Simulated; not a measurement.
**Zr3O: one candidate structure**

Aim: relax Zr3O from this start, structure listed in a database for this formula (R32, No. 155), and see where it ends.

Method: DFT r2SCAN, scalar-relativistic, plane waves, PAW.

**1. The starting structure**

It takes space group R32 (No. 155, trigonal). The conventional cell has a = 5.653 Å, b = 5.653 Å, c = 31.169 Å, α = 90.00°, β = 90.00°, γ = 120.00°. Zr (site symmetry 2) has 2 O at 2.27 Å as nearest neighbours. Zr (site symmetry 1) has 2 O at 2.27 to 2.28 Å as nearest neighbours. O (site symmetry 3) is surrounded by 6 Zr at 2.27 Å. O (site symmetry 3) is surrounded by 6 Zr at 2.27 to 2.28 Å.

As a file:

```cif
data_structure
_symmetry_space_group_name_H-M 'R32:H'
_symmetry_Int_Tables_number 155
_cell_length_a 5.6533
_cell_length_b 5.6533
_cell_length_c 31.1687
_cell_angle_alpha 90.000
_cell_angle_beta 90.000
_cell_angle_gamma 120.000
_cell_volume 862.70
loop_
_atom_site_label
_atom_site_type_symbol
_atom_site_symmetry_multiplicity
_atom_site_Wyckoff_symbol
_atom_site_fract_x
_atom_site_fract_y
_atom_site_fract_z
_atom_site_occupancy
Zr1 Zr 9 e 0.33333 0.00641 0.16667 1
Zr2 Zr 18 f 0.33230 0.32520 0.08307 1
Zr3 Zr 9 d 0.00000 0.34210 0.00000 1
O1 O 6 c 0.00000 0.00000 0.29154 1
O2 O 6 c 0.00000 0.00000 0.12518 1
```

**2. A first look at the start**

File input.yaml:

```yaml
crystal:
  lattice:
    - [2.8266712774, 1.6319794229, 10.3895621858]
    - [-2.8266712774, 1.6319794229, 10.3895621858]
    - [0.0, -3.2639588458, 10.3895621858]
  atoms:
    - { symbol: Zr, position: [0.5, 0.83973998, 0.16026002] }
    - { symbol: Zr, position: [0.16026002, 0.5, 0.83973998] }
    - { symbol: Zr, position: [0.4153646, 0.07597381, 0.75786372] }
    - { symbol: Zr, position: [0.0, 0.34210396, 0.65789604] }
    - { symbol: Zr, position: [0.34210396, 0.65789604, 0.0] }
    - { symbol: Zr, position: [0.24213628, 0.92402619, 0.5846354] }
    - { symbol: Zr, position: [0.65789604, 0.0, 0.34210396] }
    - { symbol: Zr, position: [0.92402619, 0.5846354, 0.24213628] }
    - { symbol: Zr, position: [0.75786372, 0.4153646, 0.07597381] }
    - { symbol: Zr, position: [0.83973998, 0.16026002, 0.5] }
    - { symbol: Zr, position: [0.5846354, 0.24213628, 0.92402619] }
    - { symbol: Zr, position: [0.07597381, 0.75786372, 0.4153646] }
    - { symbol: O, position: [0.29153729, 0.29153729, 0.29153729] }
    - { symbol: O, position: [0.12518051, 0.12518051, 0.12518051] }
    - { symbol: O, position: [0.70846271, 0.70846271, 0.70846271] }
    - { symbol: O, position: [0.87481949, 0.87481949, 0.87481949] }
basis:
  ecutwfc: 500
kpoints:
  mp_grid: { grid: [6, 6, 6] }
hamiltonian:
  xc: r2scan
scf:
  occupations: { method: gaussian, width: 0.1 }
  lower_state_search: "off"
output:
  forces: true
  stress: true
  eigenvalues: true
```

The run is started by

```
$ dft run input.yaml --threads 4 --pin off --max-ram 10240MiB --backend cpu --events-out ev --progress --plain --runs-dir out
```

What it wrote (excerpt; [...] marks lines left out):

```text
[...]
SCF converged after 9 iterations
Free energy (F): -52628.681807 eV
[...]
E sigma→0 (E₀):  -52628.666436 eV
Entropy (-TS):   -0.030742 eV (-1.921 meV/atom)
Fermi energy:    14.811245 eV
[...]
--- Forces (eV/Å), atoms counted from 1 ---
  atom   1  Zr    -0.01734577     0.03004375     0.00000000
  atom   2  Zr    -0.01734577    -0.03004375     0.00000000
  atom   3  Zr     0.01431288    -0.02168843     0.00217109
  atom   4  Zr    -0.01286790     0.02228785     0.00000000
  atom   5  Zr     0.02573580    -0.00000000     0.00000000
  atom   6  Zr    -0.02593917     0.00155110    -0.00217109
  atom   7  Zr    -0.01286790    -0.02228785     0.00000000
  atom   8  Zr     0.01431288     0.02168843    -0.00217109
[...]
--- Stress (GPa, compression-positive) ---
       -0.029192       0.000000       0.000000
        0.000000      -0.029192       0.000000
        0.000000       0.000000      -0.080383
  P = ⅓ Tr σ = -0.0463 GPa (-0.463 kbar)
--- Band table (eV; the first three rows and the last of 32) ---
[...]
```

It took 77 s on 4 threads of AMD EPYC 7R43 (Zen 3), shared host; peak memory 2 GiB.

From the probe: pressure 0.0 GPa, largest force 0.03 eV/Å, gap on this mesh none (metal). The gap decides the next run's mesh: 12×12×12 points.

**3. Full relaxation**

Edit input.yaml of step 2 so:

```diff
@@ -25,3 +25,3 @@
 kpoints:
-  mp_grid: { grid: [6, 6, 6] }
+  mp_grid: { grid: [12, 12, 12] }
 hamiltonian:
@@ -30,3 +30,2 @@
   occupations: { method: gaussian, width: 0.1 }
-  lower_state_search: "off"
 output:
@@ -35 +34,6 @@
   eigenvalues: true
+relax:
+  adjacent_minimum: "off"
+  f_tol: 0.01
+  max_steps: 80
+  cell: { stress_tol: 0.05 }
```

The run is started by

```
$ dft run input.yaml --threads 4 --pin off --max-ram 10240MiB --backend cpu --events-out ev --progress --plain --runs-dir out
```

What it wrote:

```text
Warning: RAYON_NUM_THREADS=4 ignored (pool sized by the plan → 4); use --threads N
basis.fft_grid_basis auto: the FFT boxes are laid along the combinations [[1, 0, -1], [0, 1, -1], [0, 0, 1]] of the cell's own vectors, 5.653, 5.653 and 10.890 Å long. The dense box has 45×45×80 points. Along the cell's own vectors, as sized, it would have 80×80×80, 3.16 times as many. Of the 6 symmetry operations that the crystal satisfies within crystal.symmetry.tolerance (time reversal apart; of a slab, those that keep its plane) the dense box along the cell's own vectors carries 6, and the one as laid loses 4 of those. basis.fft_grid_basis: typed keeps the cell's own vectors: state it where this run's energies or levels are differenced outside the engine with another run's, or held beside a run that keeps those vectors.
Engine: dft, x86_64-unknown-linux-gnu
Pseudopotentials: kind: paw
Pseudopotential: Zr, paw, valence charge 12, recommended cutoff 500 eV (meta_gga), Zr.paw
Pseudopotential: O, paw, valence charge 6, recommended cutoff 500 eV (meta_gga), O.paw
Functional definition: r2SCAN
  parameter k0 = 0.174
  parameter k1 = 0.065
  parameter a1 = 4.9479
  exchange = r2scan_x(k0 = k0, k1 = k1, a1 = a1)
  correlation = r2scan_c
Crystal: 16 atoms, lattice volume = 287.567 Å³
Basis set: ecut = 500 eV, 7327 PW (Γ), FFT grids on a1−a3, a2−a3, a3, exchange–correlation on 180×180×320 points (64 copies of the dense FFT grid, shifted against one another)
Bands: 101, of which v1, the nominal top of the filled ones, is band 84 counted from 1 (83 counted from 0)
Symmetry: 6 space group operations
Space group: R32 (ITA 155), of the structure as read, at distance tolerance 6.6e-5 Å
k-points: 189 of 1728 (time reversal used)
Non-local potential: Zr, projectors of the file, l = 0: 3, l = 1: 2, l = 2: 2, l = 3: 2
Non-local potential: O, projectors of the file, l = 0: 2, l = 1: 2, l = 2: 1
PAW form: soft (Blöchl's): semilocal exchange-correlation on the pseudo side does not see the compensation charge
PAW frozen core: Zr, regenerated for the run's functional (the file was generated under x = pbe(κ = 0.804, μ = 0.2195149727645171), c = pbe(β = 0.06672455060314922))
PAW frozen core: O, regenerated for the run's functional (the file was generated under x = pbe(κ = 0.804, μ = 0.2195149727645171), c = pbe(β = 0.06672455060314922))
PAW one-centre angular grid: Zr, 590 points (default); XC on 160 Gauss nodes
PAW one-centre angular grid: O, 302 points (default); XC on 160 Gauss nodes
Initial density: superposition of atomic densities (neutral atoms: chi_scale 0, normalization atom), corrected by the library's trained network
Initial wavefunctions: pseudopotential atomic-orbital guess
Functional: x = r2scan, c = r2scan; τ floored in thin density (d = 2e-4 eV/Å³)
SCF iter   1: F=—  HF=-52628.195474 eV  |F-HF|=—  |Δ(HF+E_count)|=         —  Δρ=1.44e-2  dr2=6.98e-1  dr2_τ=4.46e-1  ethr=1.77e-3  ⟨swp⟩=6.4  Hψ=77767  notcnv=0
preconditioner: auto → Kerker (q_TF=auto, 2.495 Å⁻¹)  [metal: Δε(μ)=0.002 eV  Ē_g=5.280 eV  σ=0.100 eV  W_gap=0.01  n_scr=68 (ndim 8)  ℏωp=17.5 eV  f_vac=0.000  D(μ)=5.94/eV (n_scr^D=36)]
SCF iter   2: F=—  HF=-52628.689307 eV  |F-HF|=—  |Δ(HF+E_count)|=   4.94e-1  Δρ=6.91e-3  dr2=1.47e-1  dr2_τ=1.06e-2  ethr=4.16e-4  ⟨swp⟩=2.0  Hψ=30572  notcnv=0  defer=1558
SCF iter   3: F=—  HF=-52628.679862 eV  |F-HF|=—  |Δ(HF+E_count)|=   9.45e-3  Δρ=2.49e-3  dr2=1.55e-2  dr2_τ=1.13e-3  ethr=8.75e-5  ⟨swp⟩=2.0  Hψ=23585  notcnv=0  defer=1558
SCF iter   4: F=—  HF=-52628.682091 eV  |F-HF|=—  |Δ(HF+E_count)|=   2.23e-3  Δρ=7.22e-4  dr2=1.98e-3  dr2_τ=9.81e-5  ethr=9.23e-6  ⟨swp⟩=2.1  Hψ=26162  notcnv=0  defer=1558
SCF iter   5: F=—  HF=-52628.682347 eV  |F-HF|=—  |Δ(HF+E_count)|=   2.56e-4  Δρ=4.82e-4  dr2=6.57e-4  dr2_τ=5.14e-5  ethr=1.18e-6  ⟨swp⟩=2.0  Hψ=27054  notcnv=0  defer=1558
SCF iter   6: F=—  HF=-52628.682236 eV  |F-HF|=—  |Δ(HF+E_count)|=   1.11e-4  Δρ=1.39e-4  dr2=6.25e-5  dr2_τ=1.57e-6  ethr=3.91e-7  ⟨swp⟩=2.0  Hψ=21155  notcnv=0  defer=1558
SCF iter   7: F=—  HF=-52628.682394 eV  |F-HF|=—  |Δ(HF+E_count)|=   1.58e-4  Δρ=4.94e-5  dr2=5.87e-6  dr2_τ=8.75e-7  ethr=3.72e-8  ⟨swp⟩=2.0  Hψ=26715  notcnv=0  defer=1558
SCF iter   8: F=—  HF=-52628.682393 eV  |F-HF|=—  |Δ(HF+E_count)|=   4.56e-7  Δρ=1.19e-5  dr2=5.11e-7  dr2_τ=2.69e-8  ethr=3.49e-9  ⟨swp⟩=2.0  Hψ=28245  notcnv=0  defer=1558
SCF iter   9: F=-52628.682394 eV  HF=-52628.682394 eV  |F-HF|=1.28e-8  |Δ(HF+E_count)|=   7.52e-8  Δρ=2.56e-6  dr2=3.38e-8  dr2_τ=4.29e-9  ethr=5.95e-11  ⟨swp⟩=11.1  Hψ=73709  notcnv=0
SCF 1 converged in 9 iterations: F = -52628.682394 eV  dr2 = 3.38e-8
relax step   1: F+E_penalty+E_count = -52628.68239350 eV  Δ(F+E_penalty+E_count) = +0.000e0 eV  max|allowed force component| = 4.072e-2 eV/Å  Δτ_max = 0.0000 Å  P = -0.050 GPa  Ω = 287.567 Å³  (9 SCF iters, dr2 threshold 1.00e-7 eV, accepted)
[... 15 lines left out ...]
relax step   2: F+E_penalty+E_count = -52628.66691980 eV  Δ(F+E_penalty+E_count) = +1.547e-2 eV  max|allowed force component| = 2.199e-1 eV/Å  Δτ_max = 0.0203 Å  P = -0.498 GPa  Ω = 289.168 Å³  energy of the carried Pulay correction = -1.050e-3 eV  (8 SCF iters, dr2 threshold 1.04e-7 eV, rejected (line search))
[... 14 lines left out ...]
relax step   3: F+E_penalty+E_count = -52628.68269688 eV  Δ(F+E_penalty+E_count) = -3.034e-4 eV  max|allowed force component| = 1.752e-2 eV/Å  Δτ_max = 0.0037 Å  P = +0.233 GPa  Ω = 287.137 Å³  energy of the carried Pulay correction = +2.828e-4 eV  (10 SCF iters, accepted)
[... 9 lines left out ...]
relax step   4: F+E_penalty+E_count = -52628.68278111 eV  Δ(F+E_penalty+E_count) = -8.423e-5 eV  max|allowed force component| = 6.455e-4 eV/Å  Δτ_max = 0.0009 Å  P = +0.005 GPa  Ω = 287.554 Å³  energy of the carried Pulay correction = +8.370e-6 eV  (5 SCF iters, dr2 threshold 1.38e-7 eV, accepted)
[... 10 lines left out ...]
relax step   5: F+E_penalty+E_count = -52628.68276913 eV  Δ(F+E_penalty+E_count) = +1.197e-5 eV  max|allowed force component| = 6.345e-4 eV/Å  Δτ_max = 0.0000 Å  P = +0.005 GPa  Ω = 287.554 Å³  stress off target by 1.10e-2 GPa  SCF on the basis re-selected at this cell (its energy is not comparable with the rows above)  (5 SCF iters)
basis re-selected at this cell: Δ(F+E_penalty+E_count) = +1.197e-5 eV, ΔP = +0.000 GPa vs the last step (what re-selecting the basis moved, of the pressure what is left beyond the Pulay correction that the steps carried, after the strain that the cell walked since its last selection, with what the two solves' SCF thresholds leave and, on support functions, any second-order correction that the steps lacked; it is no measure of the basis error at this ecutwfc). This SCF's stress stands 1.10e-2 GPa from its target on what of the cell is left free (relax.cell.stress_tol is 5.00e-2 GPa) and its largest allowed force component is 6.35e-4 eV/Å (relax.f_tol is 1.00e-2 eV/Å): within both
SCF converged after 5 iterations
Free energy (F): -52628.682769 eV
Harris-Foulkes:  -52628.682769 eV  (|F-HF|=7.28e-12)
Internal energy: -52628.653037 eV  (E = F + TS)
E sigma→0 (E₀):  -52628.667903 eV
Entropy (-TS):   -0.029732 eV (-1.858 meV/atom)
Fermi energy:    14.811120 eV
--- Per-component energies (eV) ---
  E_band       = -1145.871984
  E_kinetic    = 4703.068830
  E_local      = -8739.890432  (includes V_loc(G=0)·N_el)
  E_nonlocal   = 1139.181642
  E_hartree    = 2825.889595
  E_xc         = -2165.729745
  E_vxc        = -2958.402494  (∫ρ·V_xc dr)
  E_paw        = -36289.882696  (= ΣΔE_a)
  E_vpaw       = -1116.446288  (= ΣTr[D̂ρ^β])
  E_aug_tail   = 0.004146  (compensation charges beyond the density's cutoff)
  E_vtau       = 174.833421  (kinetic-family band-sum trace: ∫τ·v_τ [+ j·A + Jᵃ·Aᵃ] dr)
  E_ewald      = -14099.189715
  E_core_change = -2.104663  (= ΣΔE_core)
  E_smearing   = -0.029732  (= −TS)
  E_closure    = 0.000000  (closes the sum)
  Σ components = -52628.682769   (vs F -52628.682769, Δ=0.00e0)
--- Forces (eV/Å), atoms counted from 1 ---
  atom   1  Zr    -0.00021518     0.00037269     0.00000000
  atom   2  Zr    -0.00021518    -0.00037269    -0.00000000
  atom   3  Zr     0.00017056    -0.00035359     0.00019026
  atom   4  Zr     0.00001149    -0.00001990    -0.00000000
  atom   5  Zr    -0.00002297     0.00000000    -0.00000000
  atom   6  Zr    -0.00039150    -0.00002909    -0.00019026
  atom   7  Zr     0.00001149     0.00001990     0.00000000
  atom   8  Zr     0.00017056     0.00035359    -0.00019026
  atom   9  Zr     0.00022094     0.00032451     0.00019026
  atom  10  Zr     0.00043035    -0.00000000     0.00000000
  atom  11  Zr     0.00022094    -0.00032451    -0.00019026
  atom  12  Zr    -0.00039150     0.00002909     0.00019026
  atom  13  O      0.00000000    -0.00000000     0.00009264
  atom  14  O     -0.00000000     0.00000000    -0.00063452
  atom  15  O      0.00000000     0.00000000    -0.00009264
  atom  16  O     -0.00000000    -0.00000000     0.00063452
  max |Σ_I F_I| component: 2.62e-17 eV/Å
--- Stress (GPa, compression-positive) ---
        0.001523      -0.000000      -0.000000
       -0.000000       0.001523      -0.000000
       -0.000000      -0.000000       0.011019
  P = ⅓ Tr σ = 0.0047 GPa (0.047 kbar)
--- Band table (eV; the first three rows and the last of 189) ---
  k-point 0: bands = ["-35.8961", "-35.8211", "-35.8156", "-35.7389", "-35.7288", "-35.7288", "-35.7236", "-35.7236", "-35.7182", "-35.7182", "-35.7122", "-35.7122", "-14.2663", "-13.8187", "-13.8162", "-13.5574", "-13.5574", "-13.5386", "-13.5386", "-13.4941", "-13.3932", "-13.3573", "-13.3573", "-13.3295", "-13.3295", "-13.3124", "-13.2505", "-13.1905", "-13.1660", "-13.1492", "-13.1125", "-13.1125", "-13.0897", "-13.0726", "-13.0726", "-12.9344", "-12.9344", "-12.9195", "-12.9195", "-12.8469", "-12.8469", "-12.7903", "-12.7903", "-12.7790", "-12.7790", "-12.7338", "-12.7324", "-12.7324", "-7.1559", "-6.6321", "-6.6293", "-6.1758", "7.2152", "7.2266", "7.2266", "7.2688", "7.2688", "7.6057", "7.6058", "8.1879", "8.1879", "8.2063", "8.2791", "8.2791", "9.8162", "11.8197", "11.8332", "12.9831", "13.2025", "13.2368", "13.2368", "13.3788", "13.4086", "13.4223", "13.4223", "13.6039", "13.8764", "13.8764", "14.0441", "14.0441", "14.7456", "14.7630", "14.8864", "14.9468", "14.9468", "14.9957", "14.9957", "15.2431", "15.2431", "15.4349", "15.4349", "15.6305", "16.2165", "16.2165", "16.7228", "16.7228", "16.8445", "16.8445", "17.1293", "17.3932", "17.4381"]
[... 3 lines left out ...]
--- Relaxed structure (4 steps of the walk, 3 accepted, 1 SCFs on fresh bases) ---
  F+E_penalty+E_count = -52628.68276913 eV   max|allowed force component| = 6.345e-4 eV/Å   (the final SCF, on the basis selected at the relaxed cell)
  cell:  # Å, volume = 287.5539 Å³
    - [2.8270403411416978, 1.632192501968091, 10.386389917663527]
    - [-2.8270403411416978, 1.632192501968091, 10.386389917663527]
    - [5.311890502737627e-34, -3.264385003936182, 10.386389917663527]
  atoms:
    - { symbol: Zr, position: [0.49999999999999994, 0.840243500738672, 0.15975649926132784] }
    - { symbol: Zr, position: [0.15975649926132784, 0.49999999999999994, 0.840243500738672] }
    - { symbol: Zr, position: [0.4153508898306546, 0.07568182239154025, 0.7581328373551233] }
    - { symbol: Zr, position: [-5.551115123125783e-17, 0.3424728615697522, 0.6575271384302478] }
    - { symbol: Zr, position: [0.3424728615697521, 0.6575271384302479, 0.0] }
    - { symbol: Zr, position: [0.24186716264487657, 0.9243181776084597, 0.5846491101693453] }
    - { symbol: Zr, position: [0.6575271384302479, -5.551115123125783e-17, 0.34247286156975215] }
    - { symbol: Zr, position: [0.9243181776084597, 0.5846491101693454, 0.2418671626448768] }
    - { symbol: Zr, position: [0.7581328373551235, 0.4153508898306546, 0.0756818223915402] }
    - { symbol: Zr, position: [0.840243500738672, 0.15975649926132784, 0.49999999999999994] }
    - { symbol: Zr, position: [0.5846491101693454, 0.24186716264487662, 0.9243181776084599] }
    - { symbol: Zr, position: [0.0756818223915402, 0.7581328373551234, 0.4153508898306546] }
    - { symbol: O, position: [0.2915447677558843, 0.2915447677558843, 0.2915447677558843] }
    - { symbol: O, position: [0.1251681469956033, 0.1251681469956033, 0.1251681469956033] }
    - { symbol: O, position: [0.7084552322441157, 0.7084552322441157, 0.7084552322441157] }
    - { symbol: O, position: [0.8748318530043966, 0.8748318530043966, 0.8748318530043966] }
```

It took 33 min on 4 threads of AMD EPYC 7R43 (Zen 3), shared host; peak memory 4.9 GiB.

The steps of the relaxation:

| step | energy from step 1 (eV/cell) | largest force component (eV/Å) | pressure (GPa) | volume (Å³) |
| --- | --- | --- | --- | --- |
| 1 | 0.0000 | 0.0407 | -0.05 | 287.57 |
| 2 | 0.0155 | 0.2199 | -0.50 | 289.17 |
| 3 | -0.0003 | 0.0175 | 0.23 | 287.14 |
| 4 | -0.0004 | 0.0006 | 0.00 | 287.55 |
| 5 | -0.0004 | 0.0006 | 0.00 | 287.55 |

Step 1 is the start. Step 5 repeats the geometry before it on a plane-wave basis chosen anew for that cell, so its energy need not be comparable with the rows above. Step 2 was tried and not accepted.

|  | before | after | change |
| --- | --- | --- | --- |
| a (Å) | 10.890 | 10.887 | 0.0 % |
| b (Å) | 10.890 | 10.887 | 0.0 % |
| c (Å) | 10.890 | 10.887 | 0.0 % |
| α (°) | 30.09 | 30.10 | 0.0 % |
| β (°) | 30.09 | 30.10 | 0.0 % |
| γ (°) | 30.09 | 30.10 | 0.0 % |
| volume (Å³/atom) | 17.97 | 17.97 | 0.0 % |
| shortest distance (Å) | 2.268 | 2.267 | 0.0 % |
| space group (0.01 Å) | R32 | R32 | same |

Forces and stress were held to the start's 6 operations: a distortion of lower symmetry was not tested.

**4. Results**

Formation energies count from the elements, computed with the same settings in runs not shown here.

```
                          quantity                                                                        value
               cell (conventional)  a = 5.654 Å, b = 5.654 Å, c = 31.159 Å, α = 90.00°, β = 90.00°, γ = 120.00°
                       space group                                                                R32 (No. 155)
                            volume                                                                17.97 Å³/atom
                   gap on the mesh                                                                 none (metal)
formation energy from the elements                                                               -1.529 eV/atom
```

In words: The space group stayed R32, and from the first guess the volume stayed at 17.97 Å³/atom. With -1.53 eV/atom it lies under the elements, which doesn't yet make it stable against other compounds of them.
